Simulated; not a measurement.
**C11H14O: a spread of methods and bases**

Aim: run C11H14O under a spread of inputs, and see what each costs and gives.

Computed with an electronic-structure code, Gaussian basis. Level: the settings change from run to run.

## 1. The geometry

The structure was relaxed beforehand with PBE0-D4 in a triple-zeta def2 set.

SMILES `CC(C)CC(=O)c1ccccc1`, 26 atoms, charge 0, spin multiplicity 1.

Atoms are counted from 1 here; the program's logs count them from 0.

Bond lengths: C1–C2 1.521 Å, C1–H13 1.094 Å, C1–H14 1.093 Å, C1–H15 1.092 Å, C2–C3 1.521 Å, C2–C4 1.536 Å, C2–H16 1.096 Å, C3–H17 1.094 Å, C3–H18 1.093 Å, C3–H19 1.093 Å, C4–C5 1.507 Å, C4–H20 1.093 Å, C4–H21 1.094 Å, C5–O6 1.212 Å, C5–C7 1.494 Å, C7–C8 1.394 Å, C7–C12 1.393 Å, C8–C9 1.382 Å and more. Angles: C2–C1–H13 110.6°, C2–C1–H14 110.6°, C2–C1–H15 112.0°, H13–C1–H14 107.9°, H13–C1–H15 107.4°, H14–C1–H15 108.0°, C1–C2–C3 111.1°, C1–C2–C4 111.4°, C1–C2–H16 108.1°, C3–C2–C4 109.8°, C3–C2–H16 108.2°, C4–C2–H16 108.2°, C2–C3–H17 110.7°, C2–C3–H18 111.6°, C2–C3–H19 111.0°, H17–C3–H18 107.8°, H17–C3–H19 107.7°, H18–C3–H19 108.0° and more.

## 2. PBE0/STO-3G

This run has atoms shaken by 0.03 Å.

The input, in.yaml:

```yaml
crystal:
  periodic: [false, false, false]
  atoms:
    - {symbol: C, position_ang: [-1.399214, 1.299822, 1.920703]}
    - {symbol: C, position_ang: [0.011341, 0.851490, 1.731730]}
    - {symbol: C, position_ang: [0.899274, 1.103901, 2.819878]}
    - {symbol: C, position_ang: [0.655241, 1.428996, 0.400026]}
    - {symbol: C, position_ang: [-0.105731, 1.166058, -0.902876]}
    - {symbol: O, position_ang: [-0.857623, 1.892816, -1.410827]}
    - {symbol: C, position_ang: [-0.045627, -0.286731, -1.385799]}
    - {symbol: C, position_ang: [-0.931078, -0.653614, -2.428709]}
    - {symbol: C, position_ang: [-0.836337, -1.878045, -3.005654]}
    - {symbol: C, position_ang: [0.131286, -2.812997, -2.551486]}
    - {symbol: C, position_ang: [0.948389, -2.482954, -1.485865]}
    - {symbol: C, position_ang: [0.858163, -1.215498, -0.924674]}
    - {symbol: H, position_ang: [-1.456297, 2.401156, 2.015224]}
    - {symbol: H, position_ang: [-1.847934, 0.906836, 2.791577]}
    - {symbol: H, position_ang: [-2.091670, 1.090210, 1.073428]}
    - {symbol: H, position_ang: [-0.011411, -0.311383, 1.541442]}
    - {symbol: H, position_ang: [0.952363, 2.233521, 3.110377]}
    - {symbol: H, position_ang: [1.980234, 0.745920, 2.760166]}
    - {symbol: H, position_ang: [0.493657, 0.679281, 3.765864]}
    - {symbol: H, position_ang: [0.586057, 2.517689, 0.494856]}
    - {symbol: H, position_ang: [1.707281, 1.094120, 0.325320]}
    - {symbol: H, position_ang: [-1.585565, 0.102907, -2.838610]}
    - {symbol: H, position_ang: [-1.440539, -2.180888, -3.828622]}
    - {symbol: H, position_ang: [0.160174, -3.785897, -2.957504]}
    - {symbol: H, position_ang: [1.678719, -3.197422, -1.090441]}
    - {symbol: H, position_ang: [1.557239, -0.956314, -0.111748]}
basis:
  gaussian: {orbitals: STO-3G}
hamiltonian: {xc: {name: PBE0}}
output: {forces: true}
```

Command:

```console
$ dft run in.yaml --threads 4 --pin off --events-out ev --progress --plain --max-ram 46080MiB --backend cpu
```

Standard output, cut to the lines that bear on the results:

```text
Functional definition: PBE0
  name "PBE0"
  cite "Adamo & Barone, J. Chem. Phys. 110, 6158 (1999) doi:10.1063/1.478522"
  cite "Perdew, Burke & Ernzerhof, Phys. Rev. Lett. 77, 3865 (1996) doi:10.1103/PhysRevLett.77.3865"
  parent pbe
[...]
1060 factors; integrals over basis functions are off by at most 3.8e-5 eV
[...]
mean field -13497.61677045 eV, -496.0282673009 hartree, gradient 4.2e-5 eV, S^2 0.000000; 0 other end points of the search recorded, 0 dependent functions left out
[...]
reference -13497.61679822 eV, -496.0282683212 hartree; 44, 44 occupied and 30, 30 virtual orbitals, 1060 factors
Total energy: -13497.61679822 eV, -496.0282683212 hartree
Atom 0 at    -1.399214     1.299822     1.920703 Å, force    -1.842756     2.481242    -1.552767 eV/Å
Atom 1 at     0.011341     0.851490     1.731730 Å, force    -0.396166    -4.805512    -5.992612 eV/Å
Atom 2 at     0.899274     1.103901     2.819878 Å, force     3.610367     3.070303     6.304848 eV/Å
Atom 3 at     0.655241     1.428996     0.400026 Å, force     0.070202     1.140732     0.886342 eV/Å
Atom 4 at    -0.105731     1.166058    -0.902876 Å, force     4.648160    -7.571669     4.379783 eV/Å
Atom 5 at    -0.857623     1.892816    -1.410827 Å, force    -5.940296     6.993942    -4.281911 eV/Å
Atom 6 at    -0.045627    -0.286731    -1.385799 Å, force    -0.421602     0.324210    -0.878246 eV/Å
[...]
Atom 10 at     0.948389    -2.482954    -1.485865 Å, force     0.362143    -0.648413    -0.017723 eV/Å
Atom 11 at     0.858163    -1.215498    -0.924674 Å, force     1.260372     0.122574     1.247874 eV/Å
Atom 12 at    -1.456297     2.401156     2.015224 Å, force     0.264438    -0.232380     0.155755 eV/Å
Atom 13 at    -1.847934     0.906836     2.791577 Å, force    -0.617224    -0.926739     1.643777 eV/Å
Atom 14 at    -2.091670     1.090210     1.073428 Å, force     0.802520    -0.363790     0.315710 eV/Å
Atom 15 at    -0.011411    -0.311383     1.541442 Å, force    -0.086310     2.270561     0.565157 eV/Å
Atom 16 at     0.952363     2.233521     3.110377 Å, force     0.035169    -2.028402    -1.054656 eV/Å
Atom 17 at     1.980234     0.745920     2.760166 Å, force    -1.652142     0.327731    -0.520423 eV/Å
Atom 18 at     0.493657     0.679281     3.765864 Å, force     0.198125    -0.210880    -0.489682 eV/Å
Atom 19 at     0.586057     2.517689     0.494856 Å, force     0.689696     0.355868     0.225754 eV/Å
Atom 20 at     1.707281     1.094120     0.325320 Å, force    -0.341096     0.300564     0.047488 eV/Å
Atom 21 at    -1.585565     0.102907    -2.838610 Å, force    -0.558322     0.487894    -0.009951 eV/Å
Atom 22 at    -1.440539    -2.180888    -3.828622 Å, force    -0.984933    -0.156127    -1.032798 eV/Å
Atom 23 at     0.160174    -3.785897    -2.957504 Å, force     0.144369    -1.674999    -0.952616 eV/Å
Atom 24 at     1.678719    -3.197422    -1.090441 Å, force    -0.021055    -0.032923    -0.070321 eV/Å
Atom 25 at     1.557239    -0.956314    -0.111748 Å, force    -0.252064    -0.045251    -0.272344 eV/Å
Dipole moment:     0.173453    -0.204495     0.191736 e Å
```

It took 2 s on 4 threads of AMD EPYC 7R13, shared host.

Largest force 10.126 eV/Å, dipole 1.58 D.

## 3. B3LYP/6-31++G**

This run has D4 dispersion, the search for lower states set to light.

The input, in.yaml:

```yaml
crystal:
  periodic: [false, false, false]
  atoms:
    - {symbol: C, position_ang: [-1.416437, 1.340600, 1.900234]}
    - {symbol: C, position_ang: [0.003259, 0.840094, 1.680764]}
    - {symbol: C, position_ang: [0.882445, 1.141330, 2.884814]}
    - {symbol: C, position_ang: [0.623559, 1.452922, 0.416364]}
    - {symbol: C, position_ang: [-0.137707, 1.105459, -0.837416]}
    - {symbol: O, position_ang: [-0.860013, 1.919669, -1.369730]}
    - {symbol: C, position_ang: [-0.021030, -0.275321, -1.394844]}
    - {symbol: C, position_ang: [-0.869001, -0.633152, -2.441692]}
    - {symbol: C, position_ang: [-0.802390, -1.896537, -2.998424]}
    - {symbol: C, position_ang: [0.117630, -2.819559, -2.517171]}
    - {symbol: C, position_ang: [0.968032, -2.473292, -1.478267]}
    - {symbol: C, position_ang: [0.897334, -1.207788, -0.917845]}
    - {symbol: H, position_ang: [-1.426254, 2.426522, 2.033259]}
    - {symbol: H, position_ang: [-1.850139, 0.888152, 2.795249]}
    - {symbol: H, position_ang: [-2.067660, 1.108932, 1.055219]}
    - {symbol: H, position_ang: [-0.036083, -0.247663, 1.549539]}
    - {symbol: H, position_ang: [0.960681, 2.220816, 3.046183]}
    - {symbol: H, position_ang: [1.894428, 0.749637, 2.751754]}
    - {symbol: H, position_ang: [0.466773, 0.699017, 3.793509]}
    - {symbol: H, position_ang: [0.618292, 2.542308, 0.500062]}
    - {symbol: H, position_ang: [1.664819, 1.128439, 0.328141]}
    - {symbol: H, position_ang: [-1.573692, 0.106476, -2.802269]}
    - {symbol: H, position_ang: [-1.467137, -2.166501, -3.810919]}
    - {symbol: H, position_ang: [0.172168, -3.810162, -2.954318]}
    - {symbol: H, position_ang: [1.688921, -3.190644, -1.103576]}
    - {symbol: H, position_ang: [1.569212, -0.949764, -0.108607]}
basis:
  gaussian: {orbitals: "6-31++G**"}
hamiltonian: {xc: {name: B3LYP}, dispersion: d4}
scf: {lower_state_search: light}
```

Command:

```console
$ dft run in.yaml --threads 4 --pin off --events-out ev --progress --plain --max-ram 46080MiB --backend cuda --devices 0, --max-vram 37GiB
```

Standard output, cut to the lines that bear on the results:

```text
Functional definition: B3LYP
  name "B3LYP"
  cite "Stephens, Devlin, Chabalowski & Frisch, J. Phys. Chem. 98, 11623 (1994) doi:10.1021/j100096a001"
  cite "Becke, Phys. Rev. A 38, 3098 (1988) doi:10.1103/PhysRevA.38.3098"
  cite "Lee, Yang & Parr, Phys. Rev. B 37, 785 (1988) doi:10.1103/PhysRevB.37.785"
  cite "Vosko, Wilk & Nusair, Can. J. Phys. 58, 1200 (1980) doi:10.1139/p80-159"
[...]
3124 factors; their error is unknown
[...]
mean field -13683.85606193 eV, -502.8724350250 hartree, gradient 2.4e-5 eV, S^2 0.000000; 0 other end points of the search recorded, 0 dependent functions left out
reference -13683.85655538 eV, -502.8724531591 hartree; 44, 44 occupied and 268, 268 virtual orbitals, 3124 factors
Total energy: -13685.05932579 eV, -502.9166541565 hartree
```

Wall time 2.9 s (1 × H100 (card shared with other runs) with 4 threads of AMD EPYC 7R13, shared host).

## 4. BHLYP/6-31G

Set apart from the defaults: high accuracy.

Edit in.yaml of step 3 so:

```diff
@@ -30,4 +30,4 @@
 basis:
-  gaussian: {orbitals: "6-31++G**"}
-hamiltonian: {xc: {name: B3LYP}, dispersion: d4}
-scf: {lower_state_search: light}
+  gaussian: {orbitals: 6-31G}
+hamiltonian: {xc: {name: BHLYP}}
+accuracy: high
```

Command:

```console
$ dft run in.yaml --threads 4 --pin off --events-out ev --progress --plain --max-ram 46080MiB --backend cpu
```

Standard output:

```text
Functional definition: BHLYP
  name "BHLYP"
  cite "Becke, J. Chem. Phys. 98, 1372 (1993) doi:10.1063/1.464304"
  cite "Becke, Phys. Rev. A 38, 3098 (1988) doi:10.1103/PhysRevA.38.3098"
  cite "Lee, Yang & Parr, Phys. Rev. B 37, 785 (1988) doi:10.1103/PhysRevB.37.785"
  parameter a = 0.5
  exchange = (1 - a)*b88_x + a*exact_x
  correlation = lyp_c
3732 factors; integrals over basis functions are off by at most 1.4e-8 eV
mean field evaluation 1: about -13660.6369 eV, gradient 6.0e1 eV
mean field evaluation 2: about -13661.6174 eV, gradient 6.2e1 eV
mean field evaluation 4: about -13669.0122 eV, gradient 3.1e0 eV
mean field evaluation 8: about -13670.2965 eV, gradient 3.4e-1 eV
mean field evaluation 16: about -13670.2972 eV, gradient 3.5e-4 eV
mean field -13670.29723428 eV, -502.3741572994 hartree, gradient 4.8e-8 eV, S^2 0.000000; 0 other end points of the search recorded, 0 dependent functions left out
reference -13670.29726992 eV, -502.3741586092 hartree; 44, 44 occupied and 92, 92 virtual orbitals, 3732 factors
Total energy: -13670.29726992 eV, -502.3741586092 hartree
```

Run time: 8.5 s. Hardware: 4 threads of AMD EPYC 7R13, shared host.

## 5. BHLYP/6-31G

Options: a grid of angular degree 11.

Edit in.yaml of step 4 so:

```diff
@@ -30,4 +30,4 @@
 basis:
-  gaussian: {orbitals: 6-31G}
+  gaussian: {orbitals: 6-31G, final_grid: {core_spheres: 5, valence_spheres: 4, degree: 11}}
 hamiltonian: {xc: {name: BHLYP}}
-accuracy: high
+output: {forces: true}
```

The command is unchanged.

Standard output, cut to the lines that bear on the results:

```text
Functional definition: BHLYP
  name "BHLYP"
  cite "Becke, J. Chem. Phys. 98, 1372 (1993) doi:10.1063/1.464304"
  cite "Becke, Phys. Rev. A 38, 3098 (1988) doi:10.1103/PhysRevA.38.3098"
  cite "Lee, Yang & Parr, Phys. Rev. B 37, 785 (1988) doi:10.1103/PhysRevB.37.785"
[...]
1920 factors; integrals over basis functions are off by at most 1.9e-4 eV
[...]
mean field -13670.33901452 eV, -502.3756926950 hartree, gradient 4.9e-5 eV, S^2 0.000000; 0 other end points of the search recorded, 0 dependent functions left out
[...]
reference -13670.33935628 eV, -502.3757052544 hartree; 44, 44 occupied and 92, 92 virtual orbitals, 1920 factors
Total energy: -13670.33935628 eV, -502.3757052544 hartree
Atom 0 at    -1.416437     1.340600     1.900234 Å, force    -0.146179     0.017674     0.002781 eV/Å
Atom 1 at     0.003259     0.840094     1.680764 Å, force    -0.069634    -0.229544     0.048787 eV/Å
[...]
Atom 16 at     0.960681     2.220816     3.046183 Å, force    -0.057634    -0.192367    -0.014681 eV/Å
Atom 17 at     1.894428     0.749637     2.751754 Å, force    -0.149449     0.062767     0.041291 eV/Å
Atom 18 at     0.466773     0.699017     3.793509 Å, force     0.110619     0.060239    -0.082491 eV/Å
Atom 19 at     0.618292     2.542308     0.500062 Å, force    -0.040979    -0.229659     0.006973 eV/Å
Atom 20 at     1.664819     1.128439     0.328141 Å, force    -0.169737     0.086713    -0.086890 eV/Å
Atom 21 at    -1.573692     0.106476    -2.802269 Å, force     0.189371    -0.223332     0.033949 eV/Å
Atom 22 at    -1.467137    -2.166501    -3.810919 Å, force     0.194145     0.050826     0.207069 eV/Å
Atom 23 at     0.172168    -3.810162    -2.954318 Å, force     0.022598     0.221477     0.131854 eV/Å
Atom 24 at     1.688921    -3.190644    -1.103576 Å, force    -0.185357     0.210788    -0.062161 eV/Å
Atom 25 at     1.569212    -0.949764    -0.108607 Å, force    -0.206593    -0.031302    -0.207188 eV/Å
Dipole moment:     0.321029    -0.558771     0.245874 e Å
```

Run time: 2.5 s. Hardware: 4 threads of AMD EPYC 7R13, shared host.

Largest force 1.997 eV/Å, dipole 3.31 D.

## 6. PBE-QIDH/def2-TZVPD

Set apart from the defaults: a point charge of 0.50 e beside it, high accuracy.

Edit in.yaml of step 5 so:

```diff
@@ -30,4 +30,5 @@
 basis:
-  gaussian: {orbitals: 6-31G, final_grid: {core_spheres: 5, valence_spheres: 4, degree: 11}}
-hamiltonian: {xc: {name: BHLYP}}
+  gaussian: {orbitals: def2-TZVPD, point_charges: [{charge: 0.50, position_ang: [4.643, 0.061, -0.633]}]}
+hamiltonian: {xc: {name: PBE-QIDH}}
+accuracy: high
 output: {forces: true}
```

Command:

```console
$ dft run in.yaml --threads 4 --pin off --events-out ev --progress --plain --max-ram 46080MiB --backend cuda --devices 0, --max-vram 37GiB
```

Standard output, cut to the lines that bear on the results:

```text
Functional definition: PBE-QIDH
  name "PBE-QIDH"
  cite "Brémond, Sancho-García, Pérez-Jiménez & Adamo, J. Chem. Phys. 141, 031101 (2014) doi:10.1063/1.4890314"
  cite "Perdew, Burke & Ernzerhof, Phys. Rev. Lett. 77, 3865 (1996) doi:10.1103/PhysRevLett.77.3865"
[...]
9445 factors; integrals over basis functions are off by at most 5.4e-8 eV
[...]
mean field -13648.64814534 eV, -501.5785679551 hartree, gradient 5.9e-8 eV, S^2 0.000000; 0 other end points of the search recorded, 0 dependent functions left out
12 core orbitals not correlated: weight in the atoms' cores, before any rotation towards them, 1.000 or more for the frozen orbitals, at most 0.000 for the correlated occupied ones
reference -13648.64814756 eV, -501.5785680368 hartree; 32, 32 occupied and 529, 529 virtual orbitals, 9445 factors
second order -61.45503529 eV of doubles, -0.00000000 eV of singles
[...]
Atom 16 at     0.960681     2.220816     3.046183 Å, force    -0.018331    -0.129289    -0.024289 eV/Å
Atom 17 at     1.894428     0.749637     2.751754 Å, force    -0.093447     0.023811     0.023247 eV/Å
Atom 18 at     0.466773     0.699017     3.793509 Å, force     0.059572     0.052713    -0.128984 eV/Å
Atom 19 at     0.618292     2.542308     0.500062 Å, force     0.006013    -0.107808    -0.007214 eV/Å
Atom 20 at     1.664819     1.128439     0.328141 Å, force    -0.067441     0.011537     0.022040 eV/Å
Atom 21 at    -1.573692     0.106476    -2.802269 Å, force     0.069695    -0.088573     0.040275 eV/Å
Atom 22 at    -1.467137    -2.166501    -3.810919 Å, force     0.085780     0.032317     0.108287 eV/Å
Atom 23 at     0.172168    -3.810162    -2.954318 Å, force    -0.011486     0.124080     0.061973 eV/Å
Atom 24 at     1.688921    -3.190644    -1.103576 Å, force    -0.103422     0.048711    -0.036942 eV/Å
Atom 25 at     1.569212    -0.949764    -0.108607 Å, force    -0.112852    -0.029834     0.015809 eV/Å
Dipole moment:     0.002574    -0.528881     0.206987 e Å
```

Run time: 30 s. Hardware: 1 × H100 (card shared with other runs) with 4 threads of AMD EPYC 7R13, shared host; peak host memory 15 GiB.

Largest force 0.246 eV/Å, dipole 2.73 D.

## 7. HSE06/pcseg-2

This run has atoms shaken by 0.08 Å, density fitting with def2-universal-jkfit, a grid of angular degree 11.

The input, in.yaml:

```yaml
crystal:
  periodic: [false, false, false]
  atoms:
    - {symbol: C, position_ang: [-1.440410, 1.323329, 1.846131]}
    - {symbol: C, position_ang: [-0.041752, 0.939717, 1.706709]}
    - {symbol: C, position_ang: [0.816592, 0.945560, 2.879044]}
    - {symbol: C, position_ang: [0.623877, 1.428006, 0.473340]}
    - {symbol: C, position_ang: [-0.134212, 1.185986, -0.728560]}
    - {symbol: O, position_ang: [-0.800562, 1.996463, -1.300416]}
    - {symbol: C, position_ang: [-0.034682, -0.194933, -1.531769]}
    - {symbol: C, position_ang: [-0.987019, -0.534783, -2.533391]}
    - {symbol: C, position_ang: [-0.765040, -2.007589, -3.095436]}
    - {symbol: C, position_ang: [0.020842, -2.818128, -2.584940]}
    - {symbol: C, position_ang: [0.967971, -2.628834, -1.549765]}
    - {symbol: C, position_ang: [0.878437, -1.198094, -0.899198]}
    - {symbol: H, position_ang: [-1.399557, 2.424509, 1.950166]}
    - {symbol: H, position_ang: [-1.925388, 0.864210, 2.758181]}
    - {symbol: H, position_ang: [-2.076160, 1.024059, 0.967335]}
    - {symbol: H, position_ang: [-0.163537, -0.211786, 1.574532]}
    - {symbol: H, position_ang: [0.797509, 2.194844, 3.015588]}
    - {symbol: H, position_ang: [1.981024, 0.778324, 2.681894]}
    - {symbol: H, position_ang: [0.450220, 0.726027, 3.761218]}
    - {symbol: H, position_ang: [0.693856, 2.582890, 0.468470]}
    - {symbol: H, position_ang: [1.573866, 1.190914, 0.370025]}
    - {symbol: H, position_ang: [-1.507298, 0.100851, -2.804351]}
    - {symbol: H, position_ang: [-1.418437, -2.096884, -3.705466]}
    - {symbol: H, position_ang: [0.250664, -3.808150, -2.916587]}
    - {symbol: H, position_ang: [1.637643, -3.301595, -1.115681]}
    - {symbol: H, position_ang: [1.600205, -0.905438, -0.107117]}
basis:
  gaussian: {orbitals: pcseg-2, fitting: {mean_field: def2-universal-jkfit}, final_grid: {core_spheres: 5, valence_spheres: 4, degree: 11}}
hamiltonian: {xc: {name: HSE06}}
output: {forces: true}
```

Launched as before.

Standard output, cut to the lines that bear on the results:

```text
Functional definition: HSE06
  name "HSE06"
  cite "Heyd, Scuseria & Ernzerhof, J. Chem. Phys. 118, 8207 (2003) doi:10.1063/1.1564060"
  cite "Krukau, Vydrov, Izmaylov & Scuseria, J. Chem. Phys. 125, 224106 (2006) doi:10.1063/1.2404663"
  cite "Heyd & Scuseria, J. Chem. Phys. 120, 7274 (2004) doi:10.1063/1.1668634"
  cite "Ernzerhof & Perdew, J. Chem. Phys. 109, 3313 (1998) doi:10.1063/1.476928"
  cite "Perdew, Burke & Ernzerhof, Phys. Rev. Lett. 77, 3865 (1996) doi:10.1103/PhysRevLett.77.3865"
  parent pbe
[...]
  # The whole range is PBE's own exchange, as in plane waves. The composition of these papers is wPBEh.
[...]
1154 factors; integrals over basis functions are off by at most 1.1e0 eV
1154 factors; integrals over basis functions are off by at most 1.8e-7 eV
[...]
Atom 16 at     0.797509     2.194844     3.015588 Å, force     0.612849    -2.460660     0.376233 eV/Å
Atom 17 at     1.981024     0.778324     2.681894 Å, force    -2.775220    -0.141782     0.607051 eV/Å
Atom 18 at     0.450220     0.726027     3.761218 Å, force    -1.637992    -2.148649     4.358445 eV/Å
Atom 19 at     0.693856     2.582890     0.468470 Å, force    -0.482226    -1.412807     0.581334 eV/Å
Atom 20 at     1.573866     1.190914     0.370025 Å, force     4.659428    -1.906275    -0.387341 eV/Å
Atom 21 at    -1.507298     0.100851    -2.804351 Å, force    -9.532159    10.387063    -5.191385 eV/Å
Atom 22 at    -1.418437    -2.096884    -3.705466 Å, force    -7.638898    -2.343129    -8.111594 eV/Å
Atom 23 at     0.250664    -3.808150    -2.916587 Å, force    -1.047716    -0.844667    -1.166339 eV/Å
Atom 24 at     1.637643    -3.301595    -1.115681 Å, force     0.754016    -1.261134     0.224310 eV/Å
Atom 25 at     1.600205    -0.905438    -0.107117 Å, force    -0.784357    -0.192747    -0.602357 eV/Å
Dipole moment:     0.263394    -0.462748     0.303674 e Å
```

Run time: 3.1 s. Hardware: 1 × H100 (card shared with other runs) with 4 threads of AMD EPYC 7R13, shared host.

Largest force 20.176 eV/Å, dipole 2.94 D.

[end of part 1 of 2]
